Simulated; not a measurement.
# Li2Sn5: one candidate structure, part 2 of 3

Where does Li2Sn5 go from the start given, structure reported for this formula (P4/mbm, No. 127)?

DFT PBE, scalar-relativistic, plane waves, PAW.

## Step 3: The relaxation

Edit input.yaml of step 2 so:

```diff
@@ -23,3 +23,3 @@
 kpoints:
-  mp_grid: { grid: [2, 2, 6] }
+  mp_grid: { grid: [4, 4, 12] }
 hamiltonian:
@@ -28,3 +28,2 @@
   occupations: { method: gaussian, width: 0.1 }
-  lower_state_search: "off"
 output:
@@ -33 +32,6 @@
   eigenvalues: true
+relax:
+  adjacent_minimum: "off"
+  f_tol: 0.01
+  max_steps: 80
+  cell: { stress_tol: 0.05 }
```

On the command line:

```console
$ dft run input.yaml --threads 1 --pin off --max-ram 2560MiB --backend cpu --events-out ev --progress --plain --runs-dir out
```

The program printed:

```text
Warning: RAYON_NUM_THREADS=1 ignored (pool sized by the plan → 1); use --threads N
Engine: dft, aarch64-unknown-linux-gnu
Pseudopotentials: kind: paw
Pseudopotential: Li, paw, valence charge 3, recommended cutoff 420 eV (normal), Li.paw
Pseudopotential: Sn, paw, valence charge 14, recommended cutoff 420 eV (normal), Sn.paw
Functional definition: PBE
  parameter kappa = 0.804
  parameter beta = 0.06672455060314922
  exchange = pbe_x(kappa = kappa, mu = beta*pi^2/3)
  correlation = pbe_c(beta = beta)
Crystal: 14 atoms, lattice volume = 329.860 Å³
Basis set: ecut = 420 eV, 6423 PW (Γ), exchange–correlation on 144×144×48 points (8 copies of the dense FFT grid, shifted against one another)
Bands: 92, of which v1, the nominal top of the filled ones, is band 76 counted from 1 (75 counted from 0)
Symmetry: 16 space group operations
Space group: P4/mbm (ITA 127), of the structure as read, at distance tolerance 6.9e-5 Å
k-points: 42 of 192
Non-local potential: Li, projectors of the file, l = 0: 3, l = 1: 2, l = 2: 1
Non-local potential: Sn, projectors of the file, l = 0: 2, l = 1: 2, l = 2: 2, l = 3: 2
PAW form: soft (Blöchl's): semilocal exchange-correlation on the pseudo side does not see the compensation charge
PAW one-centre angular grid: Li, 110 points (default); XC on 64 Gauss nodes
PAW one-centre angular grid: Sn, 590 points (default); XC on 64 Gauss nodes
Initial density: superposition of atomic densities (neutral atoms: chi_scale 0, normalization atom), corrected by the library's trained network
Initial wavefunctions: pseudopotential atomic-orbital guess
Functional: x = pbe(κ = 0.804, μ = 0.2195149727645171), c = pbe(β = 0.06672455060314922)
SCF iter   1: F=—  HF=-61063.423522 eV  |F-HF|=—  |Δ(HF+E_count)|=         —  Δρ=1.32e-3  dr2=9.10e-3  ethr=1.77e-3  ⟨swp⟩=8.5  Hψ=16574  notcnv=0  defer=30
preconditioner: auto → Kerker (q_TF=auto, 2.398 Å⁻¹)  [metal: Δε(μ)=0.015 eV  Ē_g=18.860 eV  σ=0.100 eV  W_gap=0.08  n_scr=70 (ndim 8)  ℏωp=24.5 eV  f_vac=0.000  D(μ)=5.89/eV (n_scr^D=24)]
SCF iter   2: F=—  HF=-61063.414530 eV  |F-HF|=—  |Δ(HF+E_count)|=   8.99e-3  Δρ=9.48e-4  dr2=4.96e-3  ethr=5.99e-6  ⟨swp⟩=2.0  Hψ=7258  notcnv=0  defer=31
SCF iter   3: F=—  HF=-61063.413757 eV  |F-HF|=—  |Δ(HF+E_count)|=   7.73e-4  Δρ=5.08e-4  dr2=2.04e-3  ethr=3.26e-6  ⟨swp⟩=2.0  Hψ=6523  notcnv=0  defer=31
SCF iter   4: F=—  HF=-61063.413521 eV  |F-HF|=—  |Δ(HF+E_count)|=   2.36e-4  Δρ=2.79e-4  dr2=2.23e-4  ethr=1.34e-6  ⟨swp⟩=3.0  Hψ=6705  notcnv=0  defer=31
SCF iter   5: F=—  HF=-61063.413423 eV  |F-HF|=—  |Δ(HF+E_count)|=   9.80e-5  Δρ=6.98e-5  dr2=1.92e-5  ethr=1.47e-7  ⟨swp⟩=2.0  Hψ=6509  notcnv=0  defer=31
SCF iter   6: F=—  HF=-61063.413558 eV  |F-HF|=—  |Δ(HF+E_count)|=   1.35e-4  Δρ=2.84e-5  dr2=2.08e-6  ethr=1.26e-8  ⟨swp⟩=2.0  Hψ=6527  notcnv=0  defer=31
SCF iter   7: F=—  HF=-61063.413557 eV  |F-HF|=—  |Δ(HF+E_count)|=   4.16e-7  Δρ=1.70e-5  dr2=6.83e-7  ethr=1.37e-9  ⟨swp⟩=2.0  Hψ=6273  notcnv=0  defer=31
SCF iter   8: F=-61063.413557 eV  HF=-61063.413557 eV  |F-HF|=1.06e-7  |Δ(HF+E_count)|=   2.85e-7  Δρ=5.95e-6  dr2=9.65e-8  ethr=6.58e-11  ⟨swp⟩=9.8  Hψ=19281  notcnv=0
SCF 1 converged in 8 iterations: F = -61063.413557 eV  dr2 = 9.65e-8
relax step   1: F+E_penalty+E_count = -61063.41355709 eV  Δ(F+E_penalty+E_count) = +0.000e0 eV  max|allowed force component| = 7.320e-2 eV/Å  Δτ_max = 0.0000 Å  P = +1.139 GPa  Ω = 329.860 Å³  (8 SCF iters, dr2 threshold 1.00e-7 eV, accepted)
Crystal: 14 atoms, lattice volume = 344.825 Å³
Basis set: ecut = 420 eV, 6799 PW (Γ), exchange–correlation on 144×144×48 points (8 copies of the dense FFT grid, shifted against one another)
Initial density: handed on by an earlier stage of this run
Initial wavefunctions: those handed on with the density
iter 1 solved again at ethr=5.93e-5 eV; its pass at ethr=3.10e-3 eV (dr2=9.01e-2 eV) is discarded
SCF iter   1: F=—  HF=-61063.454235 eV  |F-HF|=—  |Δ(HF+E_count)|=         —  Δρ=2.57e-3  dr2=9.24e-2  ethr=5.93e-5  ⟨swp⟩=2.4  Hψ=18200  notcnv=0
preconditioner: auto → Kerker (q_TF=auto, 2.380 Å⁻¹)  [metal: Δε(μ)=0.025 eV  Ē_g=18.740 eV  σ=0.100 eV  W_gap=0.14  n_scr=70 (ndim 8)  ℏωp=24.0 eV  f_vac=0.001  D(μ)=6.21/eV (n_scr^D=24)]
SCF iter   2: F=—  HF=-61063.444259 eV  |F-HF|=—  |Δ(HF+E_count)|=   9.98e-3  Δρ=1.62e-3  dr2=4.27e-2  ethr=5.93e-5  ⟨swp⟩=1.0  Hψ=3864  notcnv=0
SCF iter   3: F=—  HF=-61063.435937 eV  |F-HF|=—  |Δ(HF+E_count)|=   8.32e-3  Δρ=3.40e-4  dr2=8.59e-4  ethr=2.81e-5  ⟨swp⟩=2.0  Hψ=4358  notcnv=0
SCF iter   4: F=—  HF=-61063.436028 eV  |F-HF|=—  |Δ(HF+E_count)|=   9.13e-5  Δρ=1.58e-4  dr2=1.66e-4  ethr=5.65e-7  ⟨swp⟩=2.0  Hψ=4622  notcnv=0
SCF iter   5: F=—  HF=-61063.436034 eV  |F-HF|=—  |Δ(HF+E_count)|=   6.43e-6  Δρ=4.03e-5  dr2=1.32e-5  ethr=1.09e-7  ⟨swp⟩=2.1  Hψ=5073  notcnv=0
SCF iter   6: F=—  HF=-61063.436035 eV  |F-HF|=—  |Δ(HF+E_count)|=   9.82e-7  Δρ=1.30e-5  dr2=1.73e-6  ethr=8.70e-9  ⟨swp⟩=2.4  Hψ=5743  notcnv=0
SCF iter   7: F=-61063.436035 eV  HF=-61063.436035 eV  |F-HF|=1.14e-7  |Δ(HF+E_count)|=   1.37e-7  Δρ=5.33e-6  dr2=3.10e-7  ethr=9.21e-10  ⟨swp⟩=9.3  Hψ=16367  notcnv=0
the search or the solves at the SCF's close seem to have found levels that the self-consistency loop had missed (the run counts 1). By its estimate they hold under 1e-12 electrons; where the run keeps them, the occupations were computed again with them
SCF 2 converged in 7 iterations: F = -61063.436035 eV  dr2 = 3.10e-7
relax step   2: F+E_penalty+E_count = -61063.43603528 eV  Δ(F+E_penalty+E_count) = -2.248e-2 eV  max|allowed force component| = 2.756e-2 eV/Å  Δτ_max = 0.0632 Å  P = -0.774 GPa  Ω = 344.825 Å³  energy of the carried Pulay correction = -2.245e-3 eV  (7 SCF iters, dr2 threshold 1.40e-6 eV, accepted)
Crystal: 14 atoms, lattice volume = 338.751 Å³
Basis set: ecut = 420 eV, 6623 PW (Γ), exchange–correlation on 144×144×48 points (8 copies of the dense FFT grid, shifted against one another)
iter 1 solved again at ethr=4.69e-6 eV; its pass at ethr=3.10e-3 eV (dr2=7.14e-3 eV) is discarded
SCF iter   1: F=—  HF=-61063.456518 eV  |F-HF|=—  |Δ(HF+E_count)|=         —  Δρ=7.81e-4  dr2=7.81e-3  ethr=4.69e-6  ⟨swp⟩=2.6  Hψ=17449  notcnv=0
preconditioner: auto → Kerker (q_TF=auto, 2.387 Å⁻¹)  [metal: Δε(μ)=0.005 eV  Ē_g=18.769 eV  σ=0.100 eV  W_gap=0.03  n_scr=70 (ndim 8)  ℏωp=24.2 eV  f_vac=0.000  D(μ)=6.15/eV (n_scr^D=24)]
SCF iter   2: F=—  HF=-61063.455642 eV  |F-HF|=—  |Δ(HF+E_count)|=   8.76e-4  Δρ=4.98e-4  dr2=3.66e-3  ethr=4.69e-6  ⟨swp⟩=1.0  Hψ=3864  notcnv=0
SCF iter   3: F=—  HF=-61063.454922 eV  |F-HF|=—  |Δ(HF+E_count)|=   7.20e-4  Δρ=1.09e-4  dr2=9.37e-5  ethr=2.41e-6  ⟨swp⟩=2.0  Hψ=4370  notcnv=0
SCF iter   4: F=—  HF=-61063.455045 eV  |F-HF|=—  |Δ(HF+E_count)|=   1.23e-4  Δρ=4.95e-5  dr2=1.71e-5  ethr=6.16e-8  ⟨swp⟩=2.0  Hψ=4717  notcnv=0
SCF iter   5: F=—  HF=-61063.455045 eV  |F-HF|=—  |Δ(HF+E_count)|=   2.13e-7  Δρ=1.24e-5  dr2=1.52e-6  ethr=1.13e-8  ⟨swp⟩=2.0  Hψ=4889  notcnv=0
SCF iter   6: F=-61063.455045 eV  HF=-61063.455045 eV  |F-HF|=5.26e-8  |Δ(HF+E_count)|=   1.42e-7  Δρ=4.56e-6  dr2=1.75e-7  ethr=9.21e-10  ⟨swp⟩=8.3  Hψ=15887  notcnv=0
SCF 3 converged in 6 iterations: F = -61063.455045 eV  dr2 = 1.75e-7
relax step   3: F+E_penalty+E_count = -61063.45504520 eV  Δ(F+E_penalty+E_count) = -1.901e-2 eV  max|allowed force component| = 1.575e-3 eV/Å  Δτ_max = 0.0164 Å  P = -0.059 GPa  Ω = 338.751 Å³  energy of the carried Pulay correction = -1.346e-3 eV  (6 SCF iters, dr2 threshold 1.40e-6 eV, accepted)
Crystal: 14 atoms, lattice volume = 338.268 Å³
iter 1 solved again at ethr=2.06e-8 eV; its pass at ethr=3.10e-3 eV (dr2=3.14e-5 eV) is discarded
SCF iter   1: F=—  HF=-61063.455079 eV  |F-HF|=—  |Δ(HF+E_count)|=         —  Δρ=4.78e-5  dr2=3.47e-5  ethr=2.06e-8  ⟨swp⟩=3.0  Hψ=16713  notcnv=0
preconditioner: auto → Kerker (q_TF=auto, 2.388 Å⁻¹)  [metal: Δε(μ)=0.011 eV  Ē_g=18.781 eV  σ=0.100 eV  W_gap=0.06  n_scr=70 (ndim 8)  ℏωp=24.2 eV  f_vac=0.000  D(μ)=6.15/eV (n_scr^D=24)]
SCF iter   2: F=—  HF=-61063.455167 eV  |F-HF|=—  |Δ(HF+E_count)|=   8.77e-5  Δρ=3.19e-5  dr2=1.72e-5  ethr=2.06e-8  ⟨swp⟩=1.0  Hψ=3864  notcnv=0
SCF iter   3: F=—  HF=-61063.455143 eV  |F-HF|=—  |Δ(HF+E_count)|=   2.36e-5  Δρ=7.53e-6  dr2=4.74e-7  ethr=1.13e-8  ⟨swp⟩=2.0  Hψ=4437  notcnv=0
SCF iter   4: F=—  HF=-61063.455208 eV  |F-HF|=—  |Δ(HF+E_count)|=   6.50e-5  Δρ=3.03e-6  dr2=7.56e-8  ethr=3.12e-10  ⟨swp⟩=2.0  Hψ=4679  notcnv=0
SCF iter   5: F=-61063.455208 eV  HF=-61063.455208 eV  |F-HF|=2.20e-9  |Δ(HF+E_count)|=   1.46e-9  Δρ=8.94e-7  dr2=7.65e-9  ethr=7.02e-12  ⟨swp⟩=3.8  Hψ=14226  notcnv=0
SCF 4 converged in 5 iterations: F = -61063.455208 eV  dr2 = 7.65e-9
relax step   4: F+E_penalty+E_count = -61063.45520842 eV  Δ(F+E_penalty+E_count) = -1.632e-4 eV  max|allowed force component| = 5.835e-4 eV/Å  Δτ_max = 0.0009 Å  P = +0.001 GPa  Ω = 338.268 Å³  energy of the carried Pulay correction = -1.274e-3 eV  (5 SCF iters, dr2 threshold 1.07e-8 eV, accepted)
Initial wavefunctions: pseudopotential atomic-orbital guess (no wavefunctions were taken with the density)
iter 1 solved again at ethr=7.90e-7 eV; its pass at ethr=3.10e-3 eV (dr2=1.20e-3 eV) is discarded
SCF iter   1: F=—  HF=-61063.456311 eV  |F-HF|=—  |Δ(HF+E_count)|=         —  Δρ=4.24e-5  dr2=4.25e-7  ethr=7.90e-7  ⟨swp⟩=3.0  Hψ=25141  notcnv=0
eigensolver tolerance schedule: the retry pair's looser diagonalisation over-reported the residual by 2824.54 of it (diagonalisation noise at 2.58 of the residual, at the tolerance the schedule requests for it); recorded, not acted on — ethr = c·dr2/N_el stays at c = 1.0e-1
preconditioner: auto → Kerker (q_TF=auto, 2.388 Å⁻¹)  [metal: Δε(μ)=0.012 eV  Ē_g=18.781 eV  σ=0.100 eV  W_gap=0.07  n_scr=70 (ndim 8)  ℏωp=24.2 eV  f_vac=0.000  D(μ)=6.15/eV (n_scr^D=24)]
SCF iter   2: F=—  HF=-61063.456483 eV  |F-HF|=—  |Δ(HF+E_count)|=   1.72e-4  Δρ=2.09e-5  dr2=1.02e-7  ethr=2.80e-10  ⟨swp⟩=3.2  Hψ=9756  notcnv=0
SCF iter   3: F=—  HF=-61063.456493 eV  |F-HF|=—  |Δ(HF+E_count)|=   1.01e-5  Δρ=6.12e-6  dr2=1.68e-8  ethr=6.69e-11  ⟨swp⟩=2.0  Hψ=7072  notcnv=0
SCF iter   4: F=—  HF=-61063.456494 eV  |F-HF|=—  |Δ(HF+E_count)|=   8.11e-7  Δρ=6.87e-7  dr2=1.08e-9  ethr=1.11e-11  ⟨swp⟩=2.0  Hψ=7073  notcnv=0
SCF iter   5: F=—  HF=-61063.456494 eV  |F-HF|=—  |Δ(HF+E_count)|=   1.02e-8  Δρ=1.42e-7  dr2=2.53e-10  ethr=1.00e-12  ⟨swp⟩=2.7  Hψ=7070  notcnv=0
SCF iter   6: F=-61063.456494 eV  HF=-61063.456494 eV  |F-HF|=0.00e0  |Δ(HF+E_count)|=  1.46e-11  Δρ=5.39e-8  dr2=2.87e-11  ethr=1.00e-12  ⟨swp⟩=6.8  Hψ=13367  notcnv=0
SCF 5 converged in 6 iterations: F = -61063.456494 eV  dr2 = 2.87e-11
relax step   5: F+E_penalty+E_count = -61063.45649404 eV  Δ(F+E_penalty+E_count) = -1.286e-3 eV  max|allowed force component| = 5.937e-4 eV/Å  Δτ_max = 0.0000 Å  P = +0.001 GPa  Ω = 338.268 Å³  stress off target by 1.70e-3 GPa  SCF on the basis re-selected at this cell (its energy is not comparable with the rows above)  (6 SCF iters)
basis re-selected at this cell: Δ(F+E_penalty+E_count) = -1.286e-3 eV, ΔP = -0.000 GPa vs the last step (what re-selecting the basis moved, of the pressure what is left beyond the Pulay correction that the steps carried, after the strain that the cell walked since its last selection, with what the two solves' SCF thresholds leave and, on support functions, any second-order correction that the steps lacked; it is no measure of the basis error at this ecutwfc). This SCF's stress stands 1.70e-3 GPa from its target on what of the cell is left free (relax.cell.stress_tol is 5.00e-2 GPa) and its largest allowed force component is 5.94e-4 eV/Å (relax.f_tol is 1.00e-2 eV/Å): within both
SCF converged after 6 iterations
Free energy (F): -61063.456494 eV
Harris-Foulkes:  -61063.456494 eV  (|F-HF|=0.00e0)
Internal energy: -61063.425754 eV  (E = F + TS)
E sigma→0 (E₀):  -61063.441124 eV
Entropy (-TS):   -0.030740 eV (-2.196 meV/atom)
Fermi energy:    8.962051 eV
--- Per-component energies (eV) ---
  E_band       = -1333.525315
  E_kinetic    = 1951.256139
  E_local      = -10004.041357  (includes V_loc(G=0)·N_el)
  E_nonlocal   = -457.075332
  E_hartree    = 5897.149563
  E_xc         = -3867.803727
  E_vxc        = -1014.928883  (∫ρ·V_xc dr)
  E_paw        = -41446.611919  (= ΣΔE_a)
  E_vpaw       = -3603.035024  (= ΣTr[D̂ρ^β])
  E_aug_tail   = 0.000053  (compensation charges beyond the density's cutoff)
  E_ewald      = -13136.299172
  E_smearing   = -0.030740  (= −TS)
  E_closure    = -0.000000  (closes the sum)
  Σ components = -61063.456494   (vs F -61063.456494, Δ=0.00e0)
--- Forces (eV/Å), atoms counted from 1 ---
  atom   1  Li     0.00008412     0.00008412     0.00000000
  atom   2  Li    -0.00008412     0.00008412    -0.00000000
  atom   3  Li    -0.00008412    -0.00008412    -0.00000000
  atom   4  Li     0.00008412    -0.00008412     0.00000000
  atom   5  Sn    -0.00048022    -0.00059369    -0.00000000
  atom   6  Sn     0.00059369    -0.00048022     0.00000000
  atom   7  Sn     0.00048022     0.00059369     0.00000000
  atom   8  Sn    -0.00059369     0.00048022    -0.00000000
  atom   9  Sn    -0.00048022     0.00059369    -0.00000000
  atom  10  Sn     0.00059369     0.00048022    -0.00000000
  atom  11  Sn     0.00048022    -0.00059369     0.00000000
  atom  12  Sn    -0.00059369    -0.00048022     0.00000000
  atom  13  Sn     0.00000000     0.00000000    -0.00000000
  atom  14  Sn     0.00000000    -0.00000000     0.00000000
  max |Σ_I F_I| component: 3.25e-18 eV/Å
--- Stress (GPa, compression-positive) ---
        0.001698      -0.000000      -0.000000
       -0.000000       0.001698      -0.000000
       -0.000000      -0.000000      -0.001196
  P = ⅓ Tr σ = 0.0007 GPa (0.007 kbar)
--- Band table (eV; the first three rows and the last of 42) ---
  k-point 0: bands = ["-37.7923", "-37.7922", "-37.7922", "-37.7922", "-12.5815", "-12.5650", "-12.5385", "-12.5323", "-12.5272", "-12.5272", "-12.5042", "-12.5042", "-12.5021", "-12.4909", "-12.4539", "-12.4399", "-12.4303", "-12.4186", "-12.3991", "-12.3973", "-12.3973", "-12.3858", "-12.3858", "-12.3786", "-12.3562", "-12.3562", "-12.3552", "-12.3552", "-12.3439", "-12.3353", "-12.3353", "-12.3346", "-12.3315", "-12.3315", "-12.3257", "-12.3250", "-12.3194", "-12.3172", "-12.3059", "-12.3059", "-12.3050", "-12.2993", "-12.2993", "-12.2937", "-12.2921", "-12.2875", "-12.2853", "-12.2845", "-12.2779", "-12.2732", "-12.2732", "-12.2728", "-12.2728", "-12.1996", "-1.4269", "-0.5502", "-0.1729", "-0.0352", "-0.0352", "1.0720", "1.0771", "1.0771", "2.4137", "2.9440", "5.4786", "5.4786", "5.6875", "5.8499", "6.2455", "6.2455", "6.2829", "7.2354", "7.2354", "7.6679", "10.4776", "10.5196", "10.5196", "10.5966", "10.9414", "12.0221", "12.0221", "12.2128", "13.1613", "13.1613", "13.4702", "13.4972", "13.9756", "14.3569", "14.6155", "14.8563", "14.8563", "14.9869"]
  k-point 1: bands = ["-37.7920", "-37.7919", "-37.7919", "-37.7919", "-12.5681", "-12.5552", "-12.5284", "-12.5249", "-12.5130", "-12.5130", "-12.4937", "-12.4896", "-12.4896", "-12.4756", "-12.4491", "-12.4257", "-12.4155", "-12.4153", "-12.3955", "-12.3955", "-12.3953", "-12.3824", "-12.3824", "-12.3768", "-12.3623", "-12.3623", "-12.3549", "-12.3549", "-12.3509", "-12.3384", "-12.3384", "-12.3332", "-12.3330", "-12.3330", "-12.3326", "-12.3314", "-12.3263", "-12.3163", "-12.3123", "-12.3123", "-12.3109", "-12.3052", "-12.3052", "-12.2932", "-12.2927", "-12.2900", "-12.2890", "-12.2861", "-12.2836", "-12.2786", "-12.2786", "-12.2785", "-12.2785", "-12.1992", "-1.3249", "-0.4465", "-0.0690", "0.0675", "0.0675", "1.1756", "1.1794", "1.1794", "2.5134", "3.0467", "5.5793", "5.5793", "5.7822", "5.9521", "6.3514", "6.3514", "6.3917", "7.3250", "7.3250", "7.7687", "10.5799", "10.6196", "10.6196", "10.6448", "11.0263", "12.1271", "12.1271", "12.2797", "12.3176", "13.2194", "13.2194", "13.3126", "13.5710", "13.6890", "13.7678", "13.7678", "14.0163", "14.4643"]
  k-point 2: bands = ["-37.7911", "-37.7911", "-37.7911", "-37.7911", "-12.5356", "-12.5351", "-12.5209", "-12.4924", "-12.4782", "-12.4782", "-12.4711", "-12.4535", "-12.4535", "-12.4424", "-12.4255", "-12.4043", "-12.3918", "-12.3918", "-12.3854", "-12.3824", "-12.3813", "-12.3813", "-12.3699", "-12.3698", "-12.3691", "-12.3677", "-12.3677", "-12.3571", "-12.3571", "-12.3516", "-12.3507", "-12.3507", "-12.3486", "-12.3447", "-12.3304", "-12.3304", "-12.3284", "-12.3270", "-12.3242", "-12.3242", "-12.3204", "-12.3204", "-12.3136", "-12.3077", "-12.3046", "-12.2990", "-12.2941", "-12.2941", "-12.2931", "-12.2931", "-12.2917", "-12.2840", "-12.2816", "-12.1981", "-1.0200", "-0.1366", "0.2417", "0.3744", "0.3744", "1.4857", "1.4858", "1.4858", "2.8116", "3.3562", "5.8738", "5.8738", "6.0600", "6.2514", "6.6624", "6.6624", "6.7131", "7.5856", "7.5856", "8.0614", "10.2121", "10.8267", "10.8768", "10.8768", "10.9121", "10.9285", "11.6006", "11.6570", "11.7073", "11.7073", "12.4242", "12.4242", "12.6605", "12.7085", "12.7085", "12.7977", "13.6293", "13.6293"]
  k-point 41: bands = ["-37.7878", "-37.7878", "-37.7878", "-37.7878", "-12.4680", "-12.4680", "-12.4651", "-12.4651", "-12.4635", "-12.4635", "-12.4603", "-12.4603", "-12.4371", "-12.4371", "-12.4331", "-12.4331", "-12.4183", "-12.4183", "-12.4145", "-12.4145", "-12.4132", "-12.4132", "-12.4018", "-12.4018", "-12.3880", "-12.3880", "-12.3861", "-12.3861", "-12.3678", "-12.3678", "-12.3555", "-12.3555", "-12.3492", "-12.3492", "-12.3398", "-12.3398", "-12.3248", "-12.3248", "-12.3022", "-12.3022", "-12.2793", "-12.2793", "-12.2791", "-12.2791", "-12.2657", "-12.2657", "-12.2554", "-12.2554", "-12.1884", "-12.1884", "-12.1748", "-12.1748", "-12.1738", "-12.1738", "1.8216", "1.8216", "2.0346", "2.0346", "4.1956", "4.1956", "4.5222", "4.5222", "4.6222", "4.6222", "4.9802", "4.9802", "5.1425", "5.1425", "6.7358", "6.7358", "6.8202", "6.8202", "7.1164", "7.1164", "7.3254", "7.3254", "8.2115", "8.2115", "8.7252", "8.7252", "10.8025", "10.8025", "10.8546", "10.8546", "11.3304", "11.3304", "11.7781", "11.7781", "12.2405", "12.2405", "12.3625", "12.3625"]
--- Relaxed structure (4 steps of the walk, 4 accepted, 1 SCFs on fresh bases) ---
  F+E_penalty+E_count = -61063.45649404 eV   max|allowed force component| = 5.937e-4 eV/Å   (the final SCF, on the basis selected at the relaxed cell)
  cell:  # Å, volume = 338.2683 Å³
    - [10.364799601307595, 7.517376580193793e-34, -6.443465640166108e-34]
    - [-1.0739109400276847e-34, 10.364799601307595, 1.0023168773591724e-33]
    - [-3.701999785151564e-34, 3.048705705418935e-34, 3.1487595705693248]
  atoms:
    - { symbol: Li, position: [0.17516297775700065, 0.6751629777570007, 0.5000000000000001] }
    - { symbol: Li, position: [0.32483702224299943, 0.17516297775700065, 0.5000000000000001] }
    - { symbol: Li, position: [0.8248370222429994, 0.32483702224299943, 0.5000000000000001] }
    - { symbol: Li, position: [0.6751629777570007, 0.8248370222429994, 0.5000000000000001] }
    - { symbol: Sn, position: [0.29439043687372435, 0.43123465707663267, -1.199837159550173e-34] }
    - { symbol: Sn, position: [0.5687653429233673, 0.29439043687372435, -1.507985950652131e-34] }
    - { symbol: Sn, position: [0.7056095631262757, 0.5687653429233673, 1.1883159714899998e-34] }
    - { symbol: Sn, position: [0.43123465707663267, 0.7056095631262757, 1.5735019603674468e-34] }
    - { symbol: Sn, position: [0.7943904368737245, 0.06876534292336722, -1.6428010467592373e-34] }
    - { symbol: Sn, position: [0.06876534292336722, 0.20560956312627565, 1.3809089659287229e-34] }
    - { symbol: Sn, position: [0.20560956312627565, 0.931234657076633, 6.875741859493178e-35] }
    - { symbol: Sn, position: [0.931234657076633, 0.7943904368737245, 1.5735019603674464e-34] }
    - { symbol: Sn, position: [-1.1382027312029838e-19, 0.5, 3.1804497577155467e-34] }
    - { symbol: Sn, position: [0.5, -1.0802561517584542e-19, 1.9346138249400533e-34] }
```

Wall time 19 min (1 thread of Arm Neoverse N1, shared host); peak memory 1.1 GiB.

The steps of the relaxation:

| step | E - E(step 1) (eV/cell) | largest force component (eV/Å) | pressure (GPa) | volume (Å³) |
| --- | --- | --- | --- | --- |
| 1 | 0.0000 | 0.0732 | 1.14 | 329.86 |
| 2 | -0.0225 | 0.0276 | -0.77 | 344.83 |
| 3 | -0.0415 | 0.0016 | -0.06 | 338.75 |
| 4 | -0.0417 | 0.0006 | 0.00 | 338.27 |
| 5 | -0.0429 | 0.0006 | 0.00 | 338.27 |

Step 1 is the start. Step 5 repeats the geometry before it on a plane-wave basis chosen anew for that cell, so its energy need not be comparable with the rows above.

|  | before | after | change |
| --- | --- | --- | --- |
| a (Å) | 10.274 | 10.365 | +0.9 % |
| b (Å) | 10.274 | 10.365 | +0.9 % |
| c (Å) | 3.125 | 3.149 | +0.8 % |
| volume (Å³/atom) | 23.56 | 24.16 | +2.5 % |
| shortest distance (Å) | 2.947 | 3.012 | +2.2 % |
| space group (0.01 Å) | P4/mbm | P4/mbm | same |

Forces and stress were held to the start's 16 operations: a distortion of lower symmetry was not tested.

(Part 2 of 3 ends here.)
